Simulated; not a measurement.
# C₂H₃BFN: a few dozen steps of dynamics

Aim: follow C₂H₃BFN for 30 steps with a Nosé-Hoover thermostat (500 K) and see how far bonds stretch and how energy moves between motion and potential.

Program: an electronic-structure code, Gaussian basis. Level of theory: r2SCAN/def2-SVP with D3(BJ) with three-body dispersion. These are calculated values, not measurements.

## (1) The relaxed structure

The geometry comes from an earlier relaxation with PBE0-D4 in a triple-zeta def2 set; it is a stationary point, not always the lowest conformer.

SMILES `FB1CC=N1`, 8 atoms, charge 0, spin multiplicity 1.

Atoms are counted from 1 here; the program's logs count them from 0.

Bond lengths: F1–B2 1.309 Å, B2–C3 1.592 Å, B2–N5 1.472 Å, C3–C4 1.514 Å, C3–H6 1.092 Å, C3–H7 1.092 Å, C4–N5 1.291 Å, C4–H8 1.095 Å. Angles: F1–B2–C3 136.0°, F1–B2–N5 129.3°, C3–B2–N5 94.4°, B2–C3–C4 74.0°, B2–C3–H6 118.0°, B2–C3–H7 120.6°, C4–C3–H6 113.9°, C4–C3–H7 116.9°, H6–C3–H7 109.5°, C3–C4–N5 106.3°, C3–C4–H8 129.1°, N5–C4–H8 124.5°, B2–N5–C4 84.9°.

As a file:

| atom | x (Å) | y (Å) | z (Å) |
| --- | --- | --- | --- |
| F1 | -1.46814 | 1.70829 | -0.63252 |
| B2 | -0.69758 | 0.66428 | -0.45628 |
| C3 | 0.52823 | 0.29213 | 0.48846 |
| C4 | 0.11290 | -0.99911 | -0.18497 |
| N5 | -0.80813 | -0.68522 | -1.03410 |
| H6 | 1.52114 | 0.64221 | 0.20018 |
| H7 | 0.42756 | 0.33786 | 1.57445 |
| H8 | 0.47612 | -2.01755 | -0.01101 |

## (2) Dynamics

The input, in.yaml:

```yaml
crystal:
  periodic: [false, false, false]
  atoms:
    - {symbol: F, position_ang: [-1.468136, 1.708294, -0.632520]}
    - {symbol: B, position_ang: [-0.697584, 0.664284, -0.456280]}
    - {symbol: C, position_ang: [0.528228, 0.292128, 0.488459]}
    - {symbol: C, position_ang: [0.112896, -0.999113, -0.184974]}
    - {symbol: N, position_ang: [-0.808126, -0.685223, -1.034104]}
    - {symbol: H, position_ang: [1.521140, 0.642211, 0.200180]}
    - {symbol: H, position_ang: [0.427558, 0.337864, 1.574449]}
    - {symbol: H, position_ang: [0.476123, -2.017545, -0.011012]}
basis:
  gaussian: {orbitals: def2-SVP}
hamiltonian: {xc: {name: r2SCAN}, dispersion: d3bjatm}
md: {timestep: 0.5 fs, n_steps: 30, ensemble: nvt_nose_hoover, temperature: 500, initial_velocities: maxwell_boltzmann, seed: 943}
```

The run is started by

```bash
$ dft run in.yaml --threads 2 --pin off --events-out ev --progress --plain --max-ram 4352MiB
```

Output:

```text
Functional definition: r2SCAN
  name "r2SCAN"
  cite "Furness, Kaplan, Ning, Perdew & Sun, J. Phys. Chem. Lett. 11, 8208 (2020) doi:10.1021/acs.jpclett.0c02405"
  cite "Furness, Kaplan, Ning, Perdew & Sun, J. Phys. Chem. Lett. 11, 9248 (2020) doi:10.1021/acs.jpclett.0c03077"
  parent r2scan
  parameter k0 = 0.174
  parameter k1 = 0.065
  parameter a1 = 4.9479
  exchange = r2scan_x(k0 = k0, k1 = k1, a1 = a1)
  correlation = r2scan_c
964 factors; their error is unknown
mean field evaluation 1: about -6990.7464 eV, gradient 5.5e1 eV
mean field evaluation 2: about -6984.9161 eV, gradient 7.3e1 eV
mean field evaluation 4: about -6997.5343 eV, gradient 3.3e0 eV
mean field evaluation 8: about -6997.5662 eV, gradient 6.4e-2 eV
mean field evaluation 16: about -6997.5095 eV, gradient 8.2e-5 eV
mean field -6997.50948061 eV, -257.1537303300 hartree, gradient 1.7e-5 eV, S^2 0.000000; 0 other end points of the search recorded, 0 dependent functions left out
the calculation of the forces begins
reference -6997.50948905 eV, -257.1537306402 hartree; 18, 18 occupied and 67, 67 virtual orbitals, 964 factors
md step     0: t =     0.00 fs  T =   500.0 K  F+E_penalty+E_count = -6997.54378814 eV  E_kin = 0.387780 eV  conserved = -6997.15600814 eV  (28 SCF iters)
these checks for a lower state are left out or cut short: starts, cluster_reference, orbital_swaps, neighbouring_geometries, increment
964 factors; their error is unknown
mean field -6997.51367438 eV, -257.1538844484 hartree, gradient 2.5e-5 eV, S^2 0.000000; 0 other end points of the search recorded, 0 dependent functions left out
the calculation of the forces begins
reference -6997.51368281 eV, -257.1538847581 hartree; 18, 18 occupied and 67, 67 virtual orbitals, 964 factors
md step     1: t =     0.50 fs  T =   505.4 K  F+E_penalty+E_count = -6997.54795372 eV  E_kin = 0.391932 eV  conserved = -6997.15602155 eV  (32 SCF iters)
these checks for a lower state are left out or cut short: starts, cluster_reference, orbital_swaps, neighbouring_geometries, increment
964 factors; their error is unknown
mean field evaluation 32: about -6997.5079 eV, gradient 2.5e-5 eV
mean field -6997.50787582 eV, -257.1536713553 hartree, gradient 2.5e-5 eV, S^2 0.000000; 0 other end points of the search recorded, 0 dependent functions left out
the calculation of the forces begins
reference -6997.50788424 eV, -257.1536716646 hartree; 18, 18 occupied and 67, 67 virtual orbitals, 964 factors
md step     2: t =     1.00 fs  T =   497.9 K  F+E_penalty+E_count = -6997.54212689 eV  E_kin = 0.386132 eV  conserved = -6997.15599493 eV  (32 SCF iters)
[... from here on, the SCF cycles and remarks between the steps are left out ...]
md step     3: t =     1.50 fs  T =   478.0 K  F+E_penalty+E_count = -6997.52661740 eV  E_kin = 0.370691 eV  conserved = -6997.15592626 eV  (32 SCF iters)
md step     4: t =     2.00 fs  T =   446.9 K  F+E_penalty+E_count = -6997.50242227 eV  E_kin = 0.346605 eV  conserved = -6997.15581757 eV  (32 SCF iters)
md step     5: t =     2.50 fs  T =   406.8 K  F+E_penalty+E_count = -6997.47119202 eV  E_kin = 0.315518 eV  conserved = -6997.15567675 eV  (32 SCF iters)
md step     6: t =     3.00 fs  T =   360.5 K  F+E_penalty+E_count = -6997.43510761 eV  E_kin = 0.279600 eV  conserved = -6997.15551581 eV  (32 SCF iters)
md step     7: t =     3.50 fs  T =   311.2 K  F+E_penalty+E_count = -6997.39668378 eV  E_kin = 0.241349 eV  conserved = -6997.15535069 eV  (32 SCF iters)
md step     8: t =     4.00 fs  T =   262.2 K  F+E_penalty+E_count = -6997.35851455 eV  E_kin = 0.203343 eV  conserved = -6997.15519855 eV  (32 SCF iters)
md step     9: t =     4.50 fs  T =   216.6 K  F+E_penalty+E_count = -6997.32299660 eV  E_kin = 0.167962 eV  conserved = -6997.15507512 eV  (32 SCF iters)
md step    10: t =     5.00 fs  T =   176.8 K  F+E_penalty+E_count = -6997.29208046 eV  E_kin = 0.137146 eV  conserved = -6997.15499085 eV  (32 SCF iters)
md step    11: t =     5.50 fs  T =   144.7 K  F+E_penalty+E_count = -6997.26710300 eV  E_kin = 0.112227 eV  conserved = -6997.15494913 eV  (32 SCF iters)
md step    12: t =     6.00 fs  T =   121.0 K  F+E_penalty+E_count = -6997.24873380 eV  E_kin = 0.093879 eV  conserved = -6997.15494534 eV  (32 SCF iters)
md step    13: t =     6.50 fs  T =   106.0 K  F+E_penalty+E_count = -6997.23704658 eV  E_kin = 0.082187 eV  conserved = -6997.15496832 eV  (34 SCF iters)
md step    14: t =     7.00 fs  T =    99.0 K  F+E_penalty+E_count = -6997.23169374 eV  E_kin = 0.076818 eV  conserved = -6997.15500362 eV  (32 SCF iters)
md step    15: t =     7.50 fs  T =    99.6 K  F+E_penalty+E_count = -6997.23213158 eV  E_kin = 0.077243 eV  conserved = -6997.15503826 eV  (34 SCF iters)
md step    16: t =     8.00 fs  T =   106.9 K  F+E_penalty+E_count = -6997.23782116 eV  E_kin = 0.082932 eV  conserved = -6997.15506556 eV  (34 SCF iters)
md step    17: t =     8.50 fs  T =   120.5 K  F+E_penalty+E_count = -6997.24833011 eV  E_kin = 0.093451 eV  conserved = -6997.15508804 eV  (52 SCF iters)
md step    18: t =     9.00 fs  T =   139.8 K  F+E_penalty+E_count = -6997.26329310 eV  E_kin = 0.108426 eV  conserved = -6997.15511635 eV  (34 SCF iters)
md step    19: t =     9.50 fs  T =   164.2 K  F+E_penalty+E_count = -6997.28224843 eV  E_kin = 0.127385 eV  conserved = -6997.15516468 eV  (34 SCF iters)
md step    20: t =    10.00 fs  T =   192.8 K  F+E_penalty+E_count = -6997.30442601 eV  E_kin = 0.149550 eV  conserved = -6997.15524301 eV  (33 SCF iters)
md step    21: t =    10.50 fs  T =   224.0 K  F+E_penalty+E_count = -6997.32859436 eV  E_kin = 0.173691 eV  conserved = -6997.15535225 eV  (32 SCF iters)
md step    22: t =    11.00 fs  T =   255.4 K  F+E_penalty+E_count = -6997.35304740 eV  E_kin = 0.198113 eV  conserved = -6997.15548291 eV  (32 SCF iters)
md step    23: t =    11.50 fs  T =   284.7 K  F+E_penalty+E_count = -6997.37575602 eV  E_kin = 0.220804 eV  conserved = -6997.15561727 eV  (32 SCF iters)
md step    24: t =    12.00 fs  T =   309.1 K  F+E_penalty+E_count = -6997.39464822 eV  E_kin = 0.239713 eV  conserved = -6997.15573398 eV  (32 SCF iters)
md step    25: t =    12.50 fs  T =   326.3 K  F+E_penalty+E_count = -6997.40794590 eV  E_kin = 0.253080 eV  conserved = -6997.15581299 eV  (32 SCF iters)
md step    26: t =    13.00 fs  T =   334.9 K  F+E_penalty+E_count = -6997.41447924 eV  E_kin = 0.259744 eV  conserved = -6997.15584038 eV  (32 SCF iters)
md step    27: t =    13.50 fs  T =   334.4 K  F+E_penalty+E_count = -6997.41390264 eV  E_kin = 0.259360 eV  conserved = -6997.15581185 eV  (32 SCF iters)
md step    28: t =    14.00 fs  T =   325.5 K  F+E_penalty+E_count = -6997.40676021 eV  E_kin = 0.252463 eV  conserved = -6997.15573302 eV  (32 SCF iters)
md step    29: t =    14.50 fs  T =   309.9 K  F+E_penalty+E_count = -6997.39439195 eV  E_kin = 0.240375 eV  conserved = -6997.15561793 eV  (32 SCF iters)
these checks for a lower state are left out or cut short: starts, cluster_reference, orbital_swaps, neighbouring_geometries, increment
964 factors; their error is unknown
mean field -6997.34450771 eV, -257.1476676880 hartree, gradient 2.5e-5 eV, S^2 0.000000; 0 other end points of the search recorded, 0 dependent functions left out
the calculation of the forces begins
reference -6997.34451625 eV, -257.1476680017 hartree; 18, 18 occupied and 67, 67 virtual orbitals, 964 factors
964 factors; their error is unknown
mean field evaluation 256: about -6997.3924 eV, gradient 2.9e-1 eV
mean field -6997.34450771 eV, -257.1476676880 hartree, gradient 2.5e-5 eV, S^2 0.000000; 1 other end points of the search recorded, 0 dependent functions left out
the calculation of the forces begins
reference -6997.34451625 eV, -257.1476680017 hartree; 18, 18 occupied and 67, 67 virtual orbitals, 964 factors
md step    30: t =    15.00 fs  T =   290.1 K  F+E_penalty+E_count = -6997.37870611 eV  E_kin = 0.224981 eV  conserved = -6997.15548614 eV  (48 SCF iters)
Total energy: -6997.37871464 eV, -257.1489247694 hartree
Atom 0 at    -1.481737     1.678720    -0.641413 Å, force    -0.682983     1.072646     0.021220 eV/Å
Atom 1 at    -0.683497     0.686454    -0.441780 Å, force     0.920654    -1.352827     0.187325 eV/Å
Atom 2 at     0.570982     0.306116     0.528060 Å, force    -0.475786    -0.103299    -0.928716 eV/Å
Atom 3 at     0.060850    -1.009697    -0.198467 Å, force     2.061136    -0.553740     2.162986 eV/Å
Atom 4 at    -0.801922    -0.670637    -1.060157 Å, force    -0.877410     1.090323    -0.753603 eV/Å
Atom 5 at     1.556974     0.681005     0.163112 Å, force    -0.340503    -0.380692    -0.129593 eV/Å
Atom 6 at     0.613291     0.427031     1.636254 Å, force    -0.432192    -0.325589    -0.417309 eV/Å
Atom 7 at     0.384344    -2.069114     0.027316 Å, force    -0.172917     0.553178    -0.142310 eV/Å
Dipole moment:     0.388925    -0.034694     0.351138 e Å
```

Wall time 53 s (2 threads of Arm Neoverse V2, shared host).

## (3) The trajectory

One row in 2; energies are counted from the first frame:

| time (fs) | T (K) | potential (meV) | conserved (meV) | F1–B2 (Å) |
| --- | --- | --- | --- | --- |
| 0.0 | 500 | 0.0 | 0.00 | 1.309 |
| 1.0 | 498 | 1.7 | 0.01 | 1.328 |
| 2.0 | 447 | 41.4 | 0.19 | 1.346 |
| 3.0 | 361 | 108.7 | 0.49 | 1.362 |
| 4.0 | 262 | 185.3 | 0.81 | 1.375 |
| 5.0 | 177 | 251.7 | 1.02 | 1.385 |
| 6.0 | 121 | 295.1 | 1.06 | 1.390 |
| 7.0 | 99 | 312.1 | 1.00 | 1.392 |
| 8.0 | 107 | 306.0 | 0.94 | 1.389 |
| 9.0 | 140 | 280.5 | 0.89 | 1.382 |
| 10.0 | 193 | 239.4 | 0.76 | 1.371 |
| 11.0 | 255 | 190.7 | 0.53 | 1.358 |
| 12.0 | 309 | 149.1 | 0.27 | 1.342 |
| 13.0 | 335 | 129.3 | 0.17 | 1.324 |
| 14.0 | 326 | 137.0 | 0.28 | 1.306 |
| 15.0 | 290 | 165.1 | 0.52 | 1.289 |

Positions (Å) and forces (eV/Å) at 15.0 fs:

```xyz
8

F    -1.482    1.679   -0.641   -0.683    1.073    0.021
B    -0.683    0.686   -0.442    0.921   -1.353    0.187
C     0.571    0.306    0.528   -0.476   -0.103   -0.929
C     0.061   -1.010   -0.198    2.061   -0.554    2.163
N    -0.802   -0.671   -1.060   -0.877    1.090   -0.754
H     1.557    0.681    0.163   -0.341   -0.381   -0.130
H     0.613    0.427    1.636   -0.432   -0.326   -0.417
H     0.384   -2.069    0.027   -0.173    0.553   -0.142
```

## (4) What came out

| quantity | value |
| --- | --- |
| length | 30 steps of 0.5 fs |
| temperature, first and last frame | 500, 290 K |
| temperature, second half | mean 239 K, from 100 to 335 K |
| swing of the potential | 316 meV |
| largest change of the conserved energy | 1.06 meV |
| range of F1–B2 | 1.289 to 1.392 Å |

From 500 K at the start the temperature swings between 99 and 505 K: with 8 atoms it has no steady value yet; starting near a minimum, about half of the kinetic energy flows into the potential. The conserved energy moves by 1.06 meV, 0.3 % of the potential's swing, so the step is short enough for this stretch. F1–B2 swings most, by 0.10 Å; no bond breaks. A run of 15 fs gives no averages.
